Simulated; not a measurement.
# H₃NSZn: single points with varied inputs

How do the results and run time of H₃NSZn respond when the settings are drawn wide?

The runs use an electronic-structure code, Gaussian basis; the settings change from run to run.

## (1) The relaxed structure

The geometry comes from an earlier relaxation with PBE0-D4 in a triple-zeta def2 set; it is a stationary point.

SMILES `[NH2][Zn][SH]`, 6 atoms, charge 0, spin multiplicity 1.

Atoms are counted from 1 here; the program's logs count them from 0.

Bond lengths: N1–Zn2 1.814 Å, N1–H4 1.010 Å, N1–H5 1.010 Å, Zn2–S3 2.156 Å, S3–H6 1.344 Å. Angles: Zn2–N1–H4 117.9°, Zn2–N1–H5 117.9°, H4–N1–H5 108.5°, N1–Zn2–S3 174.8°, Zn2–S3–H6 93.2°.

Coordinates:

```
N    -1.0991    0.3089   -1.0086
Zn    0.0395    0.1366    0.3933
S     1.2738    0.0521    2.1596
H    -0.7628    0.7829   -1.8343
H    -1.6189   -0.5073   -1.2973
H     2.1675   -0.7733    1.5874
```

## (2) r2SCANh/cc-pVTZ-DK

This run has atoms shaken by 0.03 Å.

in.yaml reads:

```yaml
crystal:
  periodic: [false, false, false]
  atoms:
    - {symbol: N, position_ang: [-1.112358, 0.295567, -0.992105]}
    - {symbol: Zn, position_ang: [0.044120, 0.165516, 0.345714]}
    - {symbol: S, position_ang: [1.259846, 0.025857, 2.196062]}
    - {symbol: H, position_ang: [-0.729177, 0.763343, -1.833672]}
    - {symbol: H, position_ang: [-1.588853, -0.544346, -1.303445]}
    - {symbol: H, position_ang: [2.157331, -0.779349, 1.568373]}
basis:
  gaussian: {orbitals: cc-pVTZ-DK}
hamiltonian: {xc: {name: r2SCANh}}
```

Started as:

```sh
$ dft run in.yaml --threads 4 --pin off --events-out ev --progress --plain --max-ram 10444MiB
```

The log of the run:

```text
Functional definition: r2SCANh
  name "r2SCANh"
  cite "Bursch, Neugebauer, Ehlert & Grimme, J. Chem. Phys. 156, 134105 (2022) doi:10.1063/5.0086040"
  cite "Furness, Kaplan, Ning, Perdew & Sun, J. Phys. Chem. Lett. 11, 8208 (2020) doi:10.1021/acs.jpclett.0c02405"
  cite "Furness, Kaplan, Ning, Perdew & Sun, J. Phys. Chem. Lett. 11, 9248 (2020) doi:10.1021/acs.jpclett.0c03077"
  parent r2scan
  parameter a = 0.1
  parameter k0 = 0.174
  parameter k1 = 0.065
  parameter a1 = 4.9479
  exchange = (1 - a)*r2scan_x(k0 = k0, k1 = k1, a1 = a1) + a*exact_x
  correlation = r2scan_c
1171 factors; their error is unknown
mean field evaluation 1: about -61264.0287 eV, gradient 7.7e1 eV
mean field evaluation 2: about -61222.2945 eV, gradient 1.6e2 eV
mean field evaluation 4: about -61273.4611 eV, gradient 1.0e1 eV
mean field evaluation 8: about -61273.7226 eV, gradient 5.9e-2 eV
mean field evaluation 16: about -61273.7628 eV, gradient 1.5e-5 eV
mean field -61273.76284650 eV, -2251.7692517606 hartree, gradient 1.5e-5 eV, S^2 0.000000; 0 other end points of the search recorded, 0 dependent functions left out
reference -61273.76285903 eV, -2251.7692522213 hartree; 28, 28 occupied and 146, 146 virtual orbitals, 1171 factors
Total energy: -61273.76285903 eV, -2251.7692522213 hartree
Relativity: scalar
```

It took 2.8 s on 4 threads of Arm Neoverse V2, shared host; peak memory 0.33 GiB.

## (3) B3LYP/def2-TZVPD

Options: coordinates scaled by 1.12, D4 dispersion.

in.yaml reads:

```yaml
crystal:
  periodic: [false, false, false]
  atoms:
    - {symbol: N, position_ang: [-1.231033, 0.345986, -1.129659]}
    - {symbol: Zn, position_ang: [0.044247, 0.153013, 0.440473]}
    - {symbol: S, position_ang: [1.426676, 0.058303, 2.418727]}
    - {symbol: H, position_ang: [-0.854328, 0.876873, -2.054450]}
    - {symbol: H, position_ang: [-1.813218, -0.568128, -1.452995]}
    - {symbol: H, position_ang: [2.427655, -0.866047, 1.777916]}
basis:
  gaussian: {orbitals: def2-TZVPD}
hamiltonian: {xc: {name: B3LYP}, dispersion: d4}
output: {forces: true}
```

Same command.

The log of the run:

```text
Functional definition: B3LYP
  name "B3LYP"
  cite "Stephens, Devlin, Chabalowski & Frisch, J. Phys. Chem. 98, 11623 (1994) doi:10.1021/j100096a001"
  cite "Becke, Phys. Rev. A 38, 3098 (1988) doi:10.1103/PhysRevA.38.3098"
  cite "Lee, Yang & Parr, Phys. Rev. B 37, 785 (1988) doi:10.1103/PhysRevB.37.785"
  cite "Vosko, Wilk & Nusair, Can. J. Phys. 58, 1200 (1980) doi:10.1139/p80-159"
  parameter a0 = 0.2
  parameter ax = 0.72
  parameter ac = 0.81
  exchange = (1 - a0 - ax)*slater_x + ax*b88_x + a0*exact_x
  correlation = (1 - ac)*vwn_rpa_c + ac*lyp_c
1165 factors; their error is unknown
mean field evaluation 1: about -60786.3984 eV, gradient 7.5e1 eV
mean field evaluation 2: about -60726.3806 eV, gradient 1.6e2 eV
mean field evaluation 4: about -60796.0345 eV, gradient 2.0e1 eV
mean field evaluation 8: about -60796.9772 eV, gradient 1.1e-1 eV
mean field evaluation 16: about -60797.0687 eV, gradient 3.0e-3 eV
mean field -60797.06869621 eV, -2234.2510648526 hartree, gradient 3.1e-5 eV, S^2 0.000000; 0 other end points of the search recorded, 0 dependent functions left out
the calculation of the forces begins
reference -60797.06899185 eV, -2234.2510757170 hartree; 28, 28 occupied and 133, 133 virtual orbitals, 1165 factors
Total energy: -60797.20668942 eV, -2234.2561360095 hartree
Atom 0 at    -1.231033     0.345986    -1.129659 Å, force     0.319588    -0.941615    -1.749115 eV/Å
Atom 1 at     0.044247     0.153013     0.440473 Å, force    -0.298886    -0.029331    -0.547201 eV/Å
Atom 2 at     1.426676     0.058303     2.418727 Å, force     0.747057    -1.553985    -2.572365 eV/Å
Atom 3 at    -0.854328     0.876873    -2.054450 Å, force    -1.017723    -1.937834     2.870318 eV/Å
Atom 4 at    -1.813218    -0.568128    -1.452995 Å, force     2.114681     2.782664     0.905719 eV/Å
Atom 5 at     2.427655    -0.866047     1.777916 Å, force    -1.864717     1.680101     1.092644 eV/Å
Dipole moment:     0.017950    -0.155222    -0.345733 e Å
```

Wall time 2.1 s (4 threads of Arm Neoverse V2, shared host); peak memory 0.38 GiB.

Largest force 3.610 eV/Å, dipole 1.82 D.

## (4) revPBE/def2-TZVP

in.yaml reads:

```yaml
crystal:
  periodic: [false, false, false]
  atoms:
    - {symbol: N, position_ang: [-1.099136, 0.308916, -1.008624]}
    - {symbol: Zn, position_ang: [0.039506, 0.136619, 0.393280]}
    - {symbol: S, position_ang: [1.273818, 0.052056, 2.159577]}
    - {symbol: H, position_ang: [-0.762793, 0.782923, -1.834330]}
    - {symbol: H, position_ang: [-1.618945, -0.507257, -1.297317]}
    - {symbol: H, position_ang: [2.167549, -0.773256, 1.587425]}
basis:
  gaussian: {orbitals: def2-TZVP}
hamiltonian: {xc: {name: revPBE}}
output: {forces: true}
```

Same command.

The log of the run:

```text
Functional definition: revPBE
  name "revPBE"
  cite "Zhang & Yang, Phys. Rev. Lett. 80, 890 (1998) doi:10.1103/PhysRevLett.80.890"
  cite "Perdew, Burke & Ernzerhof, Phys. Rev. Lett. 77, 3865 (1996) doi:10.1103/PhysRevLett.77.3865"
  parameter kappa = 1.245
  parameter beta = 0.06672455060314922
  exchange = pbe_x(kappa = kappa, mu = beta*pi^2/3)
  correlation = pbe_c(beta = beta)
1008 factors; their error is unknown
mean field evaluation 1: about -60775.9250 eV, gradient 9.7e1 eV
mean field evaluation 2: about -60693.6934 eV, gradient 2.1e2 eV
mean field evaluation 4: about -60789.2929 eV, gradient 2.5e1 eV
mean field evaluation 8: about -60790.6958 eV, gradient 2.1e-1 eV
mean field evaluation 16: about -60790.6785 eV, gradient 3.1e-3 eV
mean field -60790.67850379 eV, -2234.0162296124 hartree, gradient 2.0e-5 eV, S^2 0.000000; 0 other end points of the search recorded, 0 dependent functions left out
the calculation of the forces begins
reference -60790.67855437 eV, -2234.0162314712 hartree; 28, 28 occupied and 106, 106 virtual orbitals, 1008 factors
Total energy: -60790.67855437 eV, -2234.0162314712 hartree
Atom 0 at    -1.099136     0.308916    -1.008624 Å, force    -0.233797     0.217137     0.154098 eV/Å
Atom 1 at     0.039506     0.136619     0.393280 Å, force     0.124557    -0.058206     0.058301 eV/Å
Atom 2 at     1.273818     0.052056     2.159577 Å, force    -0.053125     0.177366     0.343709 eV/Å
Atom 3 at    -0.762793     0.782923    -1.834330 Å, force     0.160283     0.182935    -0.325519 eV/Å
Atom 4 at    -1.618945    -0.507257    -1.297317 Å, force    -0.187975    -0.342252    -0.106268 eV/Å
Atom 5 at     2.167549    -0.773256     1.587425 Å, force     0.190058    -0.176979    -0.124321 eV/Å
Dipole moment:     0.024343    -0.176327    -0.386444 e Å
```

Run time: 0.9 s. Hardware: 4 threads of Arm Neoverse V2, shared host.

Largest force 0.406 eV/Å, dipole 2.04 D.

## (5) B97M-V/def2-TZVPD

Set apart from the defaults: a point charge of 0.50 e beside it, relativity set to scalar, high accuracy.

Changes to in.yaml since step 4:

```diff
@@ -10,4 +10,4 @@
 basis:
-  gaussian: {orbitals: def2-TZVP}
-hamiltonian: {xc: {name: revPBE}}
-output: {forces: true}
+  gaussian: {orbitals: def2-TZVPD, point_charges: [{charge: 0.50, position_ang: [5.398, 0.075, 0.009]}]}
+hamiltonian: {xc: {name: B97M-V}, pseudopotentials: {relativity: scalar}}
+accuracy: high
```

The command is unchanged.

The log of the run:

```text
Functional definition: B97M-V
  name "B97M-V"
  cite "Mardirossian & Head-Gordon, J. Chem. Phys. 142, 074111 (2015) doi:10.1063/1.4907719"
  cite "Becke, J. Chem. Phys. 107, 8554 (1997) doi:10.1063/1.475007"
  cite "Vydrov & Van Voorhis, J. Chem. Phys. 133, 244103 (2010) doi:10.1063/1.3521275"
  # Of w^i u^j: cxij and so on, Table III.
  parameter cx00 = 1.000
  parameter cx01 = 1.308
  parameter cx02 = 1.901
  parameter cx10 = 0.416
  parameter cx11 = 3.070
  parameter css00 = 1.000
  parameter css02 = -1.855
  parameter css10 = -5.668
  parameter css32 = -20.497
  parameter css42 = -20.364
  parameter cos00 = 1.000
  parameter cos01 = 1.573
  parameter cos03 = -6.298
  parameter cos10 = 2.535
  parameter cos32 = -6.427
  parameter b = 6.0
  parameter c = 0.01
  gx(w, u) = cx00 + cx01*u + cx02*u^2 + (cx10 + cx11*u)*w
  gss(w, u) = css00 + css02*u^2 + css10*w + (css32*w^3 + css42*w^4)*u^2
  gos(w, u) = cos00 + cos01*u + cos03*u^3 + cos10*w + cos32*w^3*u^2
  exchange = spin_sum(e_x_unif_s*gx(b97_w, b97_u_x))
  correlation = spin_sum(e_c_pw_mod_same_spin*gss(b97_w, b97_u_same))
      + integral(e_c_pw_mod_opposite_spin*gos(b97_w_opposite, b97_u_opposite)) + vv10(b, c)
2638 factors; integrals over basis functions are off by at most 4.5e-9 eV
mean field evaluation 1: about -61157.8314 eV, gradient 8.1e1 eV
mean field evaluation 2: about -61097.6295 eV, gradient 1.7e2 eV
mean field evaluation 4: about -61168.8548 eV, gradient 1.6e1 eV
mean field evaluation 8: about -61169.4951 eV, gradient 5.9e-1 eV
mean field evaluation 16: about -61169.4941 eV, gradient 3.4e-5 eV
mean field -61169.49413103 eV, -2247.9374471429 hartree, gradient 3.8e-8 eV, S^2 0.000000; 0 other end points of the search recorded, 0 dependent functions left out
reference -61169.49414122 eV, -2247.9374475176 hartree; 28, 28 occupied and 133, 133 virtual orbitals, 2638 factors
Total energy: -61169.49414122 eV, -2247.9374475176 hartree
Relativity: scalar
```

Run time: 24 s. Hardware: 4 threads of Arm Neoverse V2, shared host; peak memory 0.84 GiB.

## (6) wPBEh/def2-mTZVP

Options: charge +1, multiplicity 2, atoms shaken by 0.08 Å.

in.yaml reads:

```yaml
crystal:
  periodic: [false, false, false]
  atoms:
    - {symbol: N, position_ang: [-0.937513, 0.394652, -0.945982]}
    - {symbol: Zn, position_ang: [0.061307, 0.344257, 0.521967]}
    - {symbol: S, position_ang: [1.132608, 0.020223, 2.198390]}
    - {symbol: H, position_ang: [-0.833773, 0.834760, -1.881284]}
    - {symbol: H, position_ang: [-1.677433, -0.417464, -1.429357]}
    - {symbol: H, position_ang: [2.260111, -0.785705, 1.465194]}
basis:
  gaussian: {orbitals: def2-mTZVP}
total_charge: 1
magnetization: {spin_polarized: true, initial_magnetization: 1}
hamiltonian: {xc: {name: wPBEh}}
output: {forces: true}
```

Same command.

The log of the run:

```text
Functional definition: wPBEh
  name "wPBEh"
  cite "Heyd, Scuseria & Ernzerhof, J. Chem. Phys. 118, 8207 (2003) doi:10.1063/1.1564060"
  cite "Krukau, Vydrov, Izmaylov & Scuseria, J. Chem. Phys. 125, 224106 (2006) doi:10.1063/1.2404663"
  cite "Heyd & Scuseria, J. Chem. Phys. 120, 7274 (2004) doi:10.1063/1.1668634"
  cite "Ernzerhof & Perdew, J. Chem. Phys. 109, 3313 (1998) doi:10.1063/1.476928"
  cite "Perdew, Burke & Ernzerhof, Phys. Rev. Lett. 77, 3865 (1996) doi:10.1103/PhysRevLett.77.3865"
  parent pbe
  parameter a = 0.25
  parameter omega = 0.11/bohr
  exchange = wpbe_x - a*pbe_x_sr(omega) + a*exact_x_sr(omega)
  correlation = pbe_c
819 factors; integrals over basis functions are off by at most 1.1e-3 eV
76 factors; integrals over basis functions are off by at most 6.9e-7 eV
mean field evaluation 1: about -60754.9830 eV, gradient 7.0e1 eV
mean field evaluation 2: about -60629.7594 eV, gradient 1.3e2 eV
mean field evaluation 4: about -60768.4764 eV, gradient 3.3e1 eV
mean field evaluation 8: about -60773.6694 eV, gradient 2.9e0 eV
mean field evaluation 16: about -60773.7458 eV, gradient 1.6e-2 eV
mean field evaluation 32: about -60773.6659 eV, gradient 5.6e-2 eV
mean field -60773.74576291 eV, -2233.3939628624 hartree, gradient 1.6e-5 eV, S^2 0.759895; 3 other end points of the search recorded, 0 dependent functions left out
the calculation of the forces begins
reference -60773.74579839 eV, -2233.3939641666 hartree; 28, 27 occupied and 55, 56 virtual orbitals, 819 factors
Total energy: -60773.74579839 eV, -2233.3939641666 hartree
Atom 0 at    -0.937513     0.394652    -0.945982 Å, force    -4.326005    -2.989239    -5.673493 eV/Å
Atom 1 at     0.061307     0.344257     0.521967 Å, force    -0.066173     0.233634    -0.159819 eV/Å
Atom 2 at     1.132608     0.020223     2.198390 Å, force     3.491520    -2.112802     0.634275 eV/Å
Atom 3 at    -0.833773     0.834760    -1.881284 Å, force     0.892877     0.724251     0.923956 eV/Å
Atom 4 at    -1.677433    -0.417464    -1.429357 Å, force     2.201758     2.360767     2.851344 eV/Å
Atom 5 at     2.260111    -0.785705     1.465194 Å, force    -2.193976     1.783388     1.423737 eV/Å
Dipole moment:    -0.447484    -0.087772    -1.185499 e Å
```

Run time: 3.3 s. Hardware: 4 threads of Arm Neoverse V2, shared host.

Largest force 7.736 eV/Å, ⟨S²⟩ 0.760.

(Part 1 of 2 ends here.)
